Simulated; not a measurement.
# CH2Ga (quartet): wave-function methods side by side, cc-pVDZ, part 2 of 2

Gaussian basis; cc-pVDZ, core rule «outside noble gas», up to 15 orbitals frozen.

### 11 CASSCF and MRCISD+Q(relaxed), 9 electrons in 10 orbitals

in.yaml reads:

```yaml
crystal:
  periodic: [false, false, false]
  atoms:
    - {symbol: C, position_ang: [0.000000, 0.000000, 1.634303]}
    - {symbol: Ga, position_ang: [0.000000, 0.000000, -0.344779]}
    - {symbol: H, position_ang: [0.000000, 0.933392, 2.187576]}
    - {symbol: H, position_ang: [0.000000, -0.933392, 2.187576]}
basis:
  gaussian: {orbitals: cc-pVDZ}
magnetization: {spin_polarized: false, initial_magnetization: 3}
correlation: {method: fic_mrcisd_q_relaxed, electrons: outside_noble_gas, active_space: {window: {electrons: 9, orbitals: 10}, shells: [{species: C, l: s, shell: 2}, {species: C, l: p, shell: 2}, {species: Ga, l: s, shell: 4}, {species: Ga, l: p, shell: 4}, {species: H, l: s, shell: 1}]}}
```

Run with:

```sh
$ dft run in.yaml --threads 2 --pin off --events-out ev --progress --plain --max-ram 24576MiB --backend cuda --devices 0, --max-vram 18GiB
```

What it wrote, shortened:

```text
Functional definition: HF
  name "HF"
  cite "Fock, Z. Phys. 61, 126 (1930) doi:10.1007/BF01340294"
  parent pbe
[...]
984 factors; integrals over basis functions are off by at most 1.9e-7 eV
[...]
mean field -53392.21440188 eV, -1962.1276887264 hartree, gradient 6.2e-6 eV, S^2 3.750000; 6 other end points of the search recorded, 0 dependent functions left out
reference -53392.21440188 eV, -1962.1276887264 hartree; 21, 18 occupied and 30, 33 virtual orbitals, 984 factors
state -53394.36698810 eV, -1962.2067948110 hartree
contracted CI cycle   1: correlation -0.00000000 eV, -0.0000000000 hartree, residual 1.34e1 eV
contracted CI cycle   2: correlation -2.52033197 eV, -0.0926204915 hartree, residual 2.73e0 eV
contracted CI cycle   3: correlation -2.63200899 eV, -0.0967245464 hartree, residual 8.78e-1 eV
contracted CI cycle   4: correlation -2.64441218 eV, -0.0971803551 hartree, residual 4.33e-1 eV
contracted CI cycle   5: correlation -2.64747456 eV, -0.0972928957 hartree, residual 2.36e-1 eV
contracted CI cycle   6: correlation -2.64849545 eV, -0.0973304124 hartree, residual 1.21e-1 eV
contracted CI cycle   7: correlation -2.64872143 eV, -0.0973387172 hartree, residual 5.77e-2 eV
contracted CI cycle   8: correlation -2.64877087 eV, -0.0973405341 hartree, residual 2.57e-2 eV
contracted CI cycle   9: correlation -2.64878083 eV, -0.0973409000 hartree, residual 1.11e-2 eV
contracted CI cycle  10: correlation -2.64878265 eV, -0.0973409670 hartree, residual 4.93e-3 eV
contracted CI cycle  11: correlation -2.64878302 eV, -0.0973409806 hartree, residual 2.30e-3 eV
contracted CI cycle  12: correlation -2.64878310 eV, -0.0973409836 hartree, residual 1.16e-3 eV
state -53394.36698810 eV, -1962.2067948110 hartree; corrected -53397.15026378 eV, -1962.3090783056 hartree
Total energy: -53397.15026378 eV, -1962.3090783056 hartree
Checks for a lower state left out: starts, orbital_swaps
```

Wall time 8.5 s (1 × H100 (card shared with other runs) with 2 threads of AMD EPYC 7R13, shared host); peak host memory 0.87 GiB.

From the report: 6,356 determinants; active occupations 1.98, 1.98, 1.97, 1.00, 1.00, 0.99, 0.03, 0.02, 0.02, 0.01.

### 12 CASSCF and NEVPT2, 9 electrons in 10 orbitals

in.yaml reads:

```yaml
crystal:
  periodic: [false, false, false]
  atoms:
    - {symbol: C, position_ang: [0.000000, 0.000000, 1.634303]}
    - {symbol: Ga, position_ang: [0.000000, 0.000000, -0.344779]}
    - {symbol: H, position_ang: [0.000000, 0.933392, 2.187576]}
    - {symbol: H, position_ang: [0.000000, -0.933392, 2.187576]}
basis:
  gaussian: {orbitals: cc-pVDZ}
magnetization: {spin_polarized: false, initial_magnetization: 3}
correlation: {method: sc_nevpt2, electrons: outside_noble_gas, active_space: {window: {electrons: 9, orbitals: 10}, shells: [{species: C, l: s, shell: 2}, {species: C, l: p, shell: 2}, {species: Ga, l: s, shell: 4}, {species: Ga, l: p, shell: 4}, {species: H, l: s, shell: 1}]}}
```

Run with:

```sh
$ dft run in.yaml --threads 1 --pin off --events-out ev --progress --plain --max-ram 4096MiB --backend cpu
```

What it wrote:

```text
Functional definition: HF
  name "HF"
  cite "Fock, Z. Phys. 61, 126 (1930) doi:10.1007/BF01340294"
  parent pbe
  exchange = exact_x
  correlation = 0
984 factors; integrals over basis functions are off by at most 1.9e-7 eV
mean field evaluation 1: about -53391.2085 eV, gradient 1.1e1 eV
mean field evaluation 2: about -53391.2372 eV, gradient 1.1e1 eV
mean field evaluation 4: about -53392.1332 eV, gradient 2.4e0 eV
mean field evaluation 8: about -53392.2083 eV, gradient 4.4e-1 eV
mean field evaluation 16: about -53391.1857 eV, gradient 5.4e0 eV
mean field evaluation 32: about -53392.2087 eV, gradient 1.9e-1 eV
mean field -53392.21440188 eV, -1962.1276887264 hartree, gradient 6.2e-6 eV, S^2 3.750000; 6 other end points of the search recorded, 0 dependent functions left out
reference -53392.21440188 eV, -1962.1276887264 hartree; 21, 18 occupied and 30, 33 virtual orbitals, 984 factors
state -53394.36698810 eV, -1962.2067948110 hartree
state -53394.36698810 eV, -1962.2067948110 hartree; corrected -53396.39881790 eV, -1962.2814631786 hartree
Total energy: -53396.39881790 eV, -1962.2814631786 hartree
Checks for a lower state left out: starts, orbital_swaps
```

Wall time 5.5 s (1 thread of AMD EPYC 7R13, shared host); peak memory 0.26 GiB.

From the report: 6,356 determinants; active occupations 1.98, 1.98, 1.97, 1.00, 1.00, 0.99, 0.03, 0.02, 0.02, 0.01.

### 13 How many determinants matter

Natural occupations of the CASSCF valence state about the gap (report; correlated orbitals 1 to 10): 1.979, 1.976, 1.969, 1.003, 1.000, 0.989, 0.026, 0.022, 0.022, 0.014. The count of effectively unpaired electrons, Σ n²(2 − n)², is 3.01; a single determinant of this spin has 3.

### 14 Misses and costs

The yardstick is RCCSDTQ, where the cluster series has nearly closed. Rows without a time come out of other runs: HF, MP2 and CCSD of CCSD(T), CCSDT of CCSDT(Q), CASSCF and MRCISD of the multireference runs. The times of RCCSD(T), UCCSD(T) include forces.

Differences are taken before rounding.

```csv
method,energy from the lowest RHF (meV),from RCCSDTQ (meV),time
RHF,0.0,+4924.5,
UHF,-177.8,+4746.7,
RMP2,-4058.8,+865.7,
UMP2,-4056.8,+867.7,
RCCSD,-4759.7,+164.8,
UCCSD,-4783.8,+140.7,
RCCSD(T),-4893.1,+31.4,5.5 s
UCCSD(T),-4909.5,+14.9,4.6 s
BCCD(T),-4892.1,+32.4,4.1 s
RCCSDT,-4915.9,+8.5,
UCCSDT,-4933.4,-8.9,
RCCSDT(Q),-4924.2,+0.3,14 s
UCCSDT(Q),-4941.6,-17.2,12 s
RCCSDTQ,-4924.5,0,33 s (GPU)
CASSCF valence,-2152.7,+2771.8,
NEVPT2 valence,-4184.5,+740.0,5.5 s
MRCISD valence,-4775.8,+148.7,
MRCISD+Q valence,-4904.3,+20.2,7 s (GPU)
MRCISD+Q(relaxed) valence,-4936.0,-11.5,8.5 s (GPU)
```

Some runs used a GPU and others CPU threads alone; cost is compared among the CPU runs only.

Among the levels timed on like hardware, those that no quicker one beats, quickest first: BCCD(T) (4.1 s, +32.4 meV); UCCSD(T) (4.6 s, +14.9 meV); RCCSDT(Q) (14 s, +0.3 meV).

Not comparable, so not listed: CISD (they don't share determinant, frozen orbitals or solution with the rows shown, or repeat one).

With the free atoms at the same levels and basis (separate runs), the atomisation energy is 8.519 eV at RCCSDTQ, 8.503 eV at RCCSD(T), 8.515 eV at UCCSD(T), 7.003 eV at RHF.

### 15 What came out

What follows sums up all 2 parts.

| quantity | value |
| --- | --- |
| RCCSDTQ below the RHF energy | -4.9245 eV |
| RMP2 from RCCSDTQ | +865.7 meV |
| UMP2 from RCCSDTQ | +867.7 meV |
| RCCSD from RCCSDTQ | +164.8 meV |
| RCCSD(T) from RCCSDTQ | +31.4 meV |
| UCCSD(T) from RCCSDTQ | +14.9 meV |
| RCCSDT(Q) from RCCSDTQ | +0.3 meV |
| UCCSDT(Q) from RCCSDTQ | -17.2 meV |
| NEVPT2 valence from RCCSDTQ | +740.0 meV |
| MRCISD+Q valence from RCCSDTQ | +20.2 meV |
| MRCISD+Q(relaxed) valence from RCCSDTQ | -11.5 meV |
| levels within 1 kcal/mol (43 meV) | RCCSD(T), UCCSD(T), BCCD(T), RCCSDT, UCCSDT, RCCSDT(Q), UCCSDT(Q), MRCISD+Q valence, MRCISD+Q(relaxed) valence |
| T1 diagnostic | 0.027 |
| effectively unpaired electrons | 3.01 |

What this shows: RCCSD(T) misses by +31.4 meV, 0.6 % of the correlation energy. One determinant dominates. Of the multireference levels listed MRCISD+Q(relaxed) valence comes nearest in total energy (-11.5 meV), which doesn't show that its space is the better one. These misses are within one basis, not against nature; the frozen cores of restricted and unrestricted runs differ, which can shift their rows.

For cost: RCCSDT(Q) gets within 0.3 meV in 14 s; the quickest level in the cost chart, BCCD(T), takes 4.1 s and misses by 32.4 meV.
